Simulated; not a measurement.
# Tm3Ru: from a guess to a relaxed structure, part 2 of 2

Where does this trial cell of Tm3Ru go when cell and atoms are let free?

DFT PBE, scalar-relativistic, plane waves, PAW; 4f electrons in the core of a trivalent norm-conserving potential. Earlier steps stand in the parts before.

## Step 4: Spin check on a coarse mesh

input.yaml

```yaml
crystal:
  lattice:
    - [0.0, 3.5821145654, 3.5821145654]
    - [3.5821145654, 0.0, 3.5821145654]
    - [3.5821145654, 3.5821145654, 0.0]
  atoms:
    - { symbol: Tm, position: [0.0, 0.0, 0.0] }
    - { symbol: Tm, position: [0.25, 0.25, 0.25] }
    - { symbol: Tm, position: [0.75, 0.75, 0.75] }
    - { symbol: Ru, position: [0.5, 0.5, 0.5], spin: 1.0 }
basis:
  ecutwfc: 690
kpoints:
  mp_grid: { grid: [4, 4, 4] }
hamiltonian:
  xc: pbe
  pseudopotentials:
    kind: paw
    paw: { Tm: "pseudopotentials/pbe/nc/lanthanide_3plus/Tm.nc.paw" }
scf:
  occupations: { method: gaussian, width: 0.1 }
  lower_state_search: "off"
output:
  forces: true
  stress: true
  eigenvalues: true
  populations: true
magnetization:
  spin_polarized: true
```

The run is started by

```console
dft run input.yaml --threads 1 --pin off --max-ram 2560MiB --backend cpu --events-out ev --progress --plain --runs-dir out
```

The program printed, cut to the lines that bear on the results:

```text
[...]
SCF converged after 14 iterations
Magnetization: -0.0000 μB (24.5000 up, 24.5000 down)
Absolute magnetization: 0.0000 μB (∫|ρ↑−ρ↓|, with the PAW one-centre terms)
Spin contamination: 0.0000 ħ² per cell (⟨S²⟩ above its minimum at these occupations)
Per-site moments (μB) at R_I (Å): [(-3.33670620458952e-6, 1.2796584128223445), (-4.083089497665772e-6, 1.2796584128223447), (-4.083089497595388e-6, 1.2796584128223445), (5.60310455587862e-6, 1.2796584128223447)]
Free energy (F): -9622.231906 eV
[...]
E sigma→0 (E₀):  -9622.223316 eV
Entropy (-TS):   -0.017179 eV (-4.295 meV/atom)
Fermi energy:    13.621355 eV
[...]
--- Forces (eV/Å), atoms counted from 1 ---
  atom   1  Tm    -0.00000000     0.00000000     0.00000000
  atom   2  Tm    -0.00000000    -0.00000000    -0.00000000
  atom   3  Tm    -0.00000000    -0.00000000     0.00000000
  atom   4  Ru     0.00000000    -0.00000000     0.00000000
[...]
--- Stress (GPa, compression-positive) ---
        0.332228       0.000000       0.000000
        0.000000       0.332228       0.000000
        0.000000       0.000000       0.332228
  P = ⅓ Tr σ = 0.3322 GPa (3.322 kbar)
--- Band table (eV; the first three rows and the last of 16) ---
[...]
--- Löwdin populations: 4 sites ---
  site symbol       q [e]    m [muB]
     0     Tm     11.0298    -0.0000
     1     Tm     10.9242    -0.0000
     2     Tm     10.9242    -0.0000
     3     Ru     15.9548     0.0000
  spilling = 0.003408 (of n_electrons = 49.000000)
```

Run time: 11 s. Hardware: 1 thread of Arm Neoverse V1, shared host; peak memory 0.44 GiB.

By site:

| atom | Löwdin electrons |
| --- | --- |
| Tm1 | 11.03 |
| Tm2 | 10.92 |
| Tm3 | 10.92 |
| Ru4 | 15.95 |

The Löwdin counts miss 0.17 of the 49 electrons, which the atomic orbitals do not span, so they are no charges.

The same cell is solved with trial moments on Ru. The largest site moment that stays is 0.00 μB and the cell's total 0.00 μB. The workflow keeps spin only above 0.25 μB on a site, so the next run goes without spin.

## Step 5: Full relaxation

The end of the coarse run is made exact in the group found at a tolerance of 0.06 Å and reduced to its primitive cell.

input.yaml

```yaml
crystal:
  lattice:
    - [0.0, 3.5821145654, 3.5821145654]
    - [3.5821145654, 0.0, 3.5821145654]
    - [3.5821145654, 3.5821145654, 0.0]
  atoms:
    - { symbol: Tm, position: [0.0, 0.0, 0.0] }
    - { symbol: Tm, position: [0.25, 0.25, 0.25] }
    - { symbol: Tm, position: [0.75, 0.75, 0.75] }
    - { symbol: Ru, position: [0.5, 0.5, 0.5] }
basis:
  ecutwfc: 690
kpoints:
  mp_grid: { grid: [12, 12, 12] }
hamiltonian:
  xc: pbe
  pseudopotentials:
    kind: paw
    paw: { Tm: "pseudopotentials/pbe/nc/lanthanide_3plus/Tm.nc.paw" }
scf:
  occupations: { method: gaussian, width: 0.1 }
output:
  forces: true
  stress: true
  eigenvalues: true
relax:
  adjacent_minimum: "off"
  f_tol: 0.01
  max_steps: 80
  cell: { stress_tol: 0.05 }
```

The run is started by

```console
dft run input.yaml --threads 1 --pin off --max-ram 2560MiB --backend cpu --events-out ev --progress --plain --runs-dir out
```

The program printed:

```text
Warning: RAYON_NUM_THREADS=1 ignored (pool sized by the plan → 1); use --threads N
Tm: read from a norm-conserving record beside PAW files; such a site has no one-centre terms, and under a hybrid no exact exchange with its core (scaled_semilocal), whatever hamiltonian.pseudopotentials.frozen_core_exchange says
[... 9 set-up lines as earlier in the session ...]
Crystal: 4 atoms, lattice volume = 91.928 Å³
Basis set: ecut = 690 eV, 3767 PW (Γ), exchange–correlation on 90×90×90 points (8 copies of the dense FFT grid, shifted against one another)
Bands: 30, of which v1, the nominal top of the filled ones, is band 25 counted from 1 (24 counted from 0)
[... 1 set-up line as earlier in the session ...]
Space group: Fm-3m (ITA 225), of the structure as read, at distance tolerance 4.5e-5 Å
k-points: 72 of 1728
[... 7 set-up lines as earlier in the session ...]
SCF iter   1: F=—  HF=-9635.658960 eV  |F-HF|=—  |Δ(HF+E_count)|=         —  Δρ=2.72e-1  dr2=1.69e2  ethr=3.10e-3  ⟨swp⟩=4.4  Hψ=7339  notcnv=0
preconditioner: auto → Kerker (q_TF=auto, 2.457 Å⁻¹)  [metal: Δε(μ)=0.015 eV  Ē_g=3.201 eV  σ=0.100 eV  W_gap=0.08  n_scr=14 (ndim 8)  ℏωp=16.0 eV  f_vac=0.000  D(μ)=8.42/eV (n_scr^D=112)]
SCF iter   2: F=—  HF=-9622.373646 eV  |F-HF|=—  |Δ(HF+E_count)|=    1.33e1  Δρ=3.83e-2  dr2=1.38e0  ethr=3.10e-3  ⟨swp⟩=4.0  Hψ=5968  notcnv=0  defer=36
SCF iter   3: F=—  HF=-9622.250497 eV  |F-HF|=—  |Δ(HF+E_count)|=   1.23e-1  Δρ=2.17e-2  dr2=4.89e-1  ethr=2.81e-3  ⟨swp⟩=2.1  Hψ=2786  notcnv=0  defer=39
SCF iter   4: F=—  HF=-9622.204146 eV  |F-HF|=—  |Δ(HF+E_count)|=   4.64e-2  Δρ=1.01e-2  dr2=1.10e-1  ethr=9.99e-4  ⟨swp⟩=2.3  Hψ=2542  notcnv=0  defer=40
SCF iter   5: F=—  HF=-9622.184550 eV  |F-HF|=—  |Δ(HF+E_count)|=   1.96e-2  Δρ=2.18e-3  dr2=5.69e-3  ethr=2.25e-4  ⟨swp⟩=2.0  Hψ=3088  notcnv=0  defer=40
SCF iter   6: F=—  HF=-9622.183523 eV  |F-HF|=—  |Δ(HF+E_count)|=   1.03e-3  Δρ=3.51e-4  dr2=1.19e-4  ethr=1.16e-5  ⟨swp⟩=2.0  Hψ=3610  notcnv=0  defer=40
SCF iter   7: F=—  HF=-9622.183494 eV  |F-HF|=—  |Δ(HF+E_count)|=   2.97e-5  Δρ=4.04e-5  dr2=2.22e-6  ethr=2.43e-7  ⟨swp⟩=2.0  Hψ=3055  notcnv=0  defer=40
SCF iter   8: F=—  HF=-9622.183607 eV  |F-HF|=—  |Δ(HF+E_count)|=   1.14e-4  Δρ=1.01e-5  dr2=1.78e-7  ethr=4.54e-9  ⟨swp⟩=2.0  Hψ=3514  notcnv=0  defer=42
SCF iter   9: F=-9622.183607 eV  HF=-9622.183607 eV  |F-HF|=5.40e-9  |Δ(HF+E_count)|=   2.64e-8  Δρ=2.25e-6  dr2=8.41e-9  ethr=2.04e-10  ⟨swp⟩=8.6  Hψ=9960  notcnv=0
SCF 1 converged in 9 iterations: F = -9622.183607 eV  dr2 = 8.41e-9
relax step   1: F+E_penalty+E_count = -9622.18360711 eV  Δ(F+E_penalty+E_count) = +0.000e0 eV  max|allowed force component| = 5.782e-18 eV/Å  Δτ_max = 0.0000 Å  P = +0.079 GPa  Ω = 91.928 Å³  (9 SCF iters, dr2 threshold 1.00e-7 eV, accepted)
Crystal: 4 atoms, lattice volume = 92.102 Å³
[... 2 set-up lines as earlier in the session ...]
iter 1 solved again at ethr=1.45e-6 eV; its pass at ethr=3.10e-3 eV (dr2=7.11e-4 eV) is discarded
SCF iter   1: F=—  HF=-9622.183204 eV  |F-HF|=—  |Δ(HF+E_count)|=         —  Δρ=5.73e-4  dr2=7.17e-4  ethr=1.45e-6  ⟨swp⟩=1.8  Hψ=9007  notcnv=0
preconditioner: auto → Kerker (q_TF=auto, 2.456 Å⁻¹)  [metal: Δε(μ)=0.015 eV  Ē_g=2.970 eV  σ=0.100 eV  W_gap=0.09  n_scr=14 (ndim 8)  ℏωp=16.0 eV  f_vac=0.000  D(μ)=3.83/eV (n_scr^D=26)]
SCF iter   2: F=—  HF=-9622.183152 eV  |F-HF|=—  |Δ(HF+E_count)|=   5.23e-5  Δρ=1.85e-4  dr2=7.85e-5  ethr=1.45e-6  ⟨swp⟩=1.1  Hψ=2167  notcnv=0
SCF iter   3: F=—  HF=-9622.183140 eV  |F-HF|=—  |Δ(HF+E_count)|=   1.18e-5  Δρ=3.29e-5  dr2=5.30e-7  ethr=1.60e-7  ⟨swp⟩=2.0  Hψ=2329  notcnv=0
SCF iter   4: F=—  HF=-9622.183255 eV  |F-HF|=—  |Δ(HF+E_count)|=   1.16e-4  Δρ=8.14e-6  dr2=8.58e-8  ethr=1.08e-9  ⟨swp⟩=2.0  Hψ=3691  notcnv=0
iter 5 did not close the SCF: its close was put off for the readings that it lacked (scf_convergence_deferred on its scf_iter line)
SCF iter   5: F=-9622.183255 eV  HF=-9622.183255 eV  |F-HF|=4.37e-11  |Δ(HF+E_count)|=   5.41e-9  Δρ=1.34e-6  dr2=1.46e-9  ethr=1.75e-10  ⟨swp⟩=2.0  Hψ=2494  notcnv=0
SCF iter   6: F=-9622.183255 eV  HF=-9622.183255 eV  |F-HF|=3.27e-11  |Δ(HF+E_count)|=  2.86e-10  Δρ=3.00e-7  dr2=6.79e-11  ethr=2.99e-12  ⟨swp⟩=1.8  Hψ=7084  notcnv=0
SCF 2 converged in 6 iterations: F = -9622.183255 eV  dr2 = 6.79e-11
relax step   2: F+E_penalty+E_count = -9622.18325548 eV  Δ(F+E_penalty+E_count) = +3.516e-4 eV  max|allowed force component| = 4.221e-17 eV/Å  Δτ_max = 0.0000 Å  P = -0.069 GPa  Ω = 92.102 Å³  energy of the carried Pulay correction = -3.565e-4 eV  (6 SCF iters, dr2 threshold 1.54e-8 eV, accepted)
Crystal: 4 atoms, lattice volume = 92.021 Å³
iter 1 solved again at ethr=3.20e-7 eV; its pass at ethr=3.10e-3 eV (dr2=1.57e-4 eV) is discarded
SCF iter   1: F=—  HF=-9622.183343 eV  |F-HF|=—  |Δ(HF+E_count)|=         —  Δρ=2.69e-4  dr2=1.57e-4  ethr=3.20e-7  ⟨swp⟩=1.9  Hψ=9001  notcnv=0
preconditioner: auto → Kerker (q_TF=auto, 2.456 Å⁻¹)  [metal: Δε(μ)=0.012 eV  Ē_g=2.969 eV  σ=0.100 eV  W_gap=0.07  n_scr=14 (ndim 8)  ℏωp=16.0 eV  f_vac=0.000  D(μ)=3.84/eV (n_scr^D=26)]
SCF iter   2: F=—  HF=-9622.183328 eV  |F-HF|=—  |Δ(HF+E_count)|=   1.51e-5  Δρ=8.71e-5  dr2=1.72e-5  ethr=3.20e-7  ⟨swp⟩=1.1  Hψ=2167  notcnv=0
SCF iter   3: F=—  HF=-9622.183331 eV  |F-HF|=—  |Δ(HF+E_count)|=   3.32e-6  Δρ=1.55e-5  dr2=1.16e-7  ethr=3.51e-8  ⟨swp⟩=2.0  Hψ=2331  notcnv=0
SCF iter   4: F=—  HF=-9622.183440 eV  |F-HF|=—  |Δ(HF+E_count)|=   1.09e-4  Δρ=3.74e-6  dr2=1.78e-8  ethr=2.36e-10  ⟨swp⟩=2.0  Hψ=3684  notcnv=0
iter 5 did not close the SCF: its close was put off for the readings that it lacked (scf_convergence_deferred on its scf_iter line)
SCF iter   5: F=-9622.183440 eV  HF=-9622.183440 eV  |F-HF|=1.46e-11  |Δ(HF+E_count)|=   1.09e-9  Δρ=6.36e-7  dr2=3.29e-10  ethr=3.63e-11  ⟨swp⟩=2.0  Hψ=2495  notcnv=0
SCF iter   6: F=-9622.183440 eV  HF=-9622.183440 eV  |F-HF|=1.09e-11  |Δ(HF+E_count)|=  6.00e-11  Δρ=1.37e-7  dr2=1.45e-11  ethr=1.00e-12  ⟨swp⟩=1.4  Hψ=6531  notcnv=0
SCF 3 converged in 6 iterations: F = -9622.183440 eV  dr2 = 1.45e-11
relax step   3: F+E_penalty+E_count = -9622.18344043 eV  Δ(F+E_penalty+E_count) = -1.850e-4 eV  max|allowed force component| = 3.701e-17 eV/Å  Δτ_max = 0.0000 Å  P = -0.000 GPa  Ω = 92.021 Å³  energy of the carried Pulay correction = -1.893e-4 eV  (6 SCF iters, dr2 threshold 1.20e-8 eV, accepted)
[... 1 set-up line as earlier in the session ...]
iter 1 solved again at ethr=6.03e-8 eV; its pass at ethr=3.10e-3 eV (dr2=2.95e-5 eV) is discarded
SCF iter   1: F=—  HF=-9622.183507 eV  |F-HF|=—  |Δ(HF+E_count)|=         —  Δρ=4.44e-6  dr2=1.29e-9  ethr=6.03e-8  ⟨swp⟩=3.3  Hψ=14063  notcnv=0
eigensolver tolerance schedule: the retry pair's looser diagonalisation over-reported the residual by 22916.30 of it (diagonalisation noise at 0.80 of the residual, at the tolerance the schedule requests for it); recorded, not acted on — ethr = c·dr2/N_el stays at c = 1.0e-1
preconditioner: auto → Kerker (q_TF=auto, 2.456 Å⁻¹)  [metal: Δε(μ)=0.013 eV  Ē_g=2.970 eV  σ=0.100 eV  W_gap=0.07  n_scr=14 (ndim 8)  ℏωp=16.0 eV  f_vac=0.000  D(μ)=3.83/eV (n_scr^D=26)]
SCF iter   2: F=—  HF=-9622.183612 eV  |F-HF|=—  |Δ(HF+E_count)|=   1.05e-4  Δρ=2.25e-6  dr2=3.08e-10  ethr=2.63e-12  ⟨swp⟩=3.6  Hψ=5647  notcnv=0
iter 3 did not close the SCF: its close was put off for the readings that it lacked (scf_convergence_deferred on its scf_iter line)
SCF iter   3: F=-9622.183612 eV  HF=-9622.183612 eV  |F-HF|=4.73e-11  |Δ(HF+E_count)|=   1.29e-9  Δρ=4.34e-7  dr2=1.34e-11  ethr=1.00e-12  ⟨swp⟩=2.1  Hψ=3885  notcnv=0
iter 4 did not close the SCF: its close was put off for the readings that it lacked (scf_convergence_deferred on its scf_iter line)
SCF iter   4: F=-9622.183612 eV  HF=-9622.183612 eV  |F-HF|=0.00e0  |Δ(HF+E_count)|=  4.91e-11  Δρ=3.25e-8  dr2=1.18e-12  ethr=1.00e-12  ⟨swp⟩=1.0  Hψ=2160  notcnv=0
iter 5 did not close the SCF: its close was put off for the readings that it lacked (scf_convergence_deferred on its scf_iter line)
SCF iter   5: F=-9622.183612 eV  HF=-9622.183612 eV  |F-HF|=1.82e-12  |Δ(HF+E_count)|=  1.82e-12  Δρ=1.53e-8  dr2=2.50e-13  ethr=1.00e-12  ⟨swp⟩=1.0  Hψ=2160  notcnv=0
iter 6 did not close the SCF: its close was put off for the readings that it lacked (scf_convergence_deferred on its scf_iter line)
SCF iter   6: F=-9622.183612 eV  HF=-9622.183612 eV  |F-HF|=0.00e0  |Δ(HF+E_count)|=  1.82e-12  Δρ=3.91e-9  dr2=1.13e-14  ethr=1.00e-12  ⟨swp⟩=1.0  Hψ=2160  notcnv=0
SCF iter   7: F=-9622.183612 eV  HF=-9622.183612 eV  |F-HF|=1.82e-12  |Δ(HF+E_count)|=  1.82e-12  Δρ=1.05e-9  dr2=4.02e-16  ethr=1.00e-12  ⟨swp⟩=1.6  Hψ=4650  notcnv=0
SCF 4 converged in 7 iterations: F = -9622.183612 eV  dr2 = 4.02e-16
relax step   4: F+E_penalty+E_count = -9622.18361204 eV  Δ(F+E_penalty+E_count) = -1.716e-4 eV  max|allowed force component| = 3.209e-17 eV/Å  Δτ_max = 0.0000 Å  P = +0.003 GPa  Ω = 92.021 Å³  stress off target by 3.09e-3 GPa  SCF on the basis re-selected at this cell (its energy is not comparable with the rows above)  (7 SCF iters)
basis re-selected at this cell: Δ(F+E_penalty+E_count) = -1.716e-4 eV, ΔP = +0.003 GPa vs the last step (what re-selecting the basis moved, of the pressure what is left beyond the Pulay correction that the steps carried, after the strain that the cell walked since its last selection, with what the two solves' SCF thresholds leave and, on support functions, any second-order correction that the steps lacked; it is no measure of the basis error at this ecutwfc). This SCF's stress stands 3.09e-3 GPa from its target on what of the cell is left free (relax.cell.stress_tol is 5.00e-2 GPa) and its largest allowed force component is 3.21e-17 eV/Å (relax.f_tol is 1.00e-2 eV/Å): within both
SCF converged after 7 iterations
Free energy (F): -9622.183612 eV
Harris-Foulkes:  -9622.183612 eV  (|F-HF|=1.82e-12)
Internal energy: -9622.164444 eV  (E = F + TS)
E sigma→0 (E₀):  -9622.174028 eV
Entropy (-TS):   -0.019168 eV (-4.792 meV/atom)
Fermi energy:    13.540391 eV
--- Per-component energies (eV) ---
  E_band       = -533.673102
  E_kinetic    = 1453.898879
  E_local      = -3425.229573  (includes V_loc(G=0)·N_el)
  E_nonlocal   = 290.311476
  E_hartree    = 1121.175814
  E_xc         = -1142.720360
  E_vxc        = -872.767813  (∫ρ·V_xc dr)
  E_paw        = -3461.014049  (= ΣΔE_a)
  E_vpaw       = -222.237740  (= ΣTr[D̂ρ^β])
  E_aug_tail   = 0.000041  (compensation charges beyond the density's cutoff)
  E_ewald      = -4458.586672
  E_smearing   = -0.019168  (= −TS)
  E_closure    = 0.000000  (closes the sum)
  Σ components = -9622.183612   (vs F -9622.183612, Δ=0.00e0)
--- Forces (eV/Å), atoms counted from 1 ---
  atom   1  Tm     0.00000000     0.00000000     0.00000000
  atom   2  Tm    -0.00000000    -0.00000000    -0.00000000
  atom   3  Tm     0.00000000     0.00000000     0.00000000
  atom   4  Ru     0.00000000    -0.00000000     0.00000000
  max |Σ_I F_I| component: 5.78e-18 eV/Å
--- Stress (GPa, compression-positive) ---
        0.003093      -0.000000      -0.000000
       -0.000000       0.003093      -0.000000
       -0.000000      -0.000000       0.003093
  P = ⅓ Tr σ = 0.0031 GPa (0.031 kbar)
--- Band table (eV; the first three rows and the last of 72) ---
  k-point 0: bands = ["-58.4607", "-39.2631", "-38.6282", "-38.6110", "-28.4326", "-28.4326", "-28.4326", "-12.2630", "-12.2630", "-12.2630", "-11.6158", "-11.6158", "-11.6158", "-11.2952", "-11.2952", "-11.2952", "7.3919", "10.7595", "10.7595", "12.0472", "12.0472", "12.0472", "13.2375", "13.2375", "13.2375", "14.7066", "14.7066", "14.7066", "14.9321", "14.9321"]
  k-point 1: bands = ["-58.4607", "-39.2626", "-38.6283", "-38.6114", "-28.4326", "-28.4326", "-28.4326", "-12.2678", "-12.2678", "-12.2671", "-11.6089", "-11.6089", "-11.5983", "-11.3098", "-11.2972", "-11.2972", "7.4877", "10.8123", "10.8123", "11.9726", "12.0427", "12.0427", "13.1412", "13.2153", "13.2153", "14.6612", "14.6612", "14.7146", "14.9874", "14.9874"]
  k-point 2: bands = ["-58.4607", "-39.2613", "-38.6284", "-38.6128", "-28.4326", "-28.4326", "-28.4325", "-12.2802", "-12.2802", "-12.2752", "-11.5905", "-11.5905", "-11.5539", "-11.3494", "-11.3026", "-11.3026", "7.7672", "10.9650", "10.9650", "11.8017", "12.0346", "12.0346", "12.8590", "13.1565", "13.1565", "14.5066", "14.5066", "14.7204", "15.1628", "15.1628"]
  k-point 71: bands = ["-58.4607", "-39.2533", "-38.6251", "-38.6251", "-28.4329", "-28.4324", "-28.4324", "-12.4091", "-12.2848", "-12.2848", "-11.6485", "-11.3830", "-11.3805", "-11.3788", "-11.3771", "-11.3771", "10.6901", "10.7089", "10.7089", "10.8068", "12.1955", "12.2362", "12.7929", "12.7929", "13.3466", "14.1339", "14.1339", "14.2283", "14.6229", "16.1519"]
--- Relaxed structure (3 steps of the walk, 3 accepted, 1 SCFs on fresh bases) ---
  F+E_penalty+E_count = -9622.18361204 eV   max|allowed force component| = 3.209e-17 eV/Å   (the final SCF, on the basis selected at the relaxed cell)
  cell:  # Å, volume = 92.0205 Å³
    - [3.765798393061897e-34, 3.5833144078648926, 3.5833144078648926]
    - [3.5833144078648926, 4.35495078436545e-34, 3.5833144078648926]
    - [3.5833144078648926, 3.5833144078648926, 1.066843519387514e-34]
  atoms:
    - { symbol: Tm, position: [2.612235508707351e-35, -1.7920629093904163e-35, -2.5483543673361736e-35] }
    - { symbol: Tm, position: [0.25, 0.25, 0.25] }
    - { symbol: Tm, position: [0.7500000000000001, 0.7500000000000001, 0.7500000000000001] }
    - { symbol: Ru, position: [0.5, 0.5, 0.5] }
```

It took 77 s on 1 thread of Arm Neoverse V1, shared host; peak memory 0.59 GiB.

The steps of the relaxation:

```csv
step,E - E(step 1) (eV/cell),largest force component (eV/Å),pressure (GPa),volume (Å³)
1,0.0000,0.0000,0.08,91.93
2,0.0004,0.0000,-0.07,92.10
3,0.0002,0.0000,0.00,92.02
4,0.0000,0.0000,0.00,92.02
```

Step 1 is the start. Step 4 repeats the geometry before it on a plane-wave basis chosen anew for that cell, so its energy need not be comparable with the rows above.

Lengths and angles in the start's conventional setting:

|  | before | after | change |
| --- | --- | --- | --- |
| a (Å) | 7.164 | 7.167 | 0.0 % |
| b (Å) | 7.164 | 7.167 | 0.0 % |
| c (Å) | 7.164 | 7.167 | 0.0 % |
| volume (Å³/atom) | 22.98 | 23.01 | +0.1 % |
| shortest distance (Å) | 3.102 | 3.103 | 0.0 % |
| space group (0.01 Å) | Fm-3m | Fm-3m | same |

The run keeps the 48 symmetry operations of the start, so it could not have lowered the symmetry.

## Step 6: Summary of results

The summary covers parts 1 to 2. Changes of volume or cell count from the first structure of part 1.

| quantity | value |
| --- | --- |
| symmetry at the end (tolerance 0.05 Å) | space group Fm-3m (No. 225) |
| conventional cell | a = 7.167 Å, b = 7.167 Å, c = 7.167 Å, α = 90.00°, β = 90.00°, γ = 90.00° |
| volume | 23.01 Å³/atom |
| energy over the elements | +0.02 eV/atom |
| gap on the mesh | none (metal) |

The space group Fm-3m (No. 225) is kept, and the volume per atom grows by 8.5 % from the first guess. The formation energy of this structure is too near zero to say whether it is bound against the elements. No finished test with a distortion of lower symmetry is shown, so the end may be a saddle point. Spin-orbit coupling is left out for Tm. The lanthanide's 4f electrons sit in the core of its potential, so it is trivalent by construction and shows no f bands or moments. Other magnetic orders were not searched.

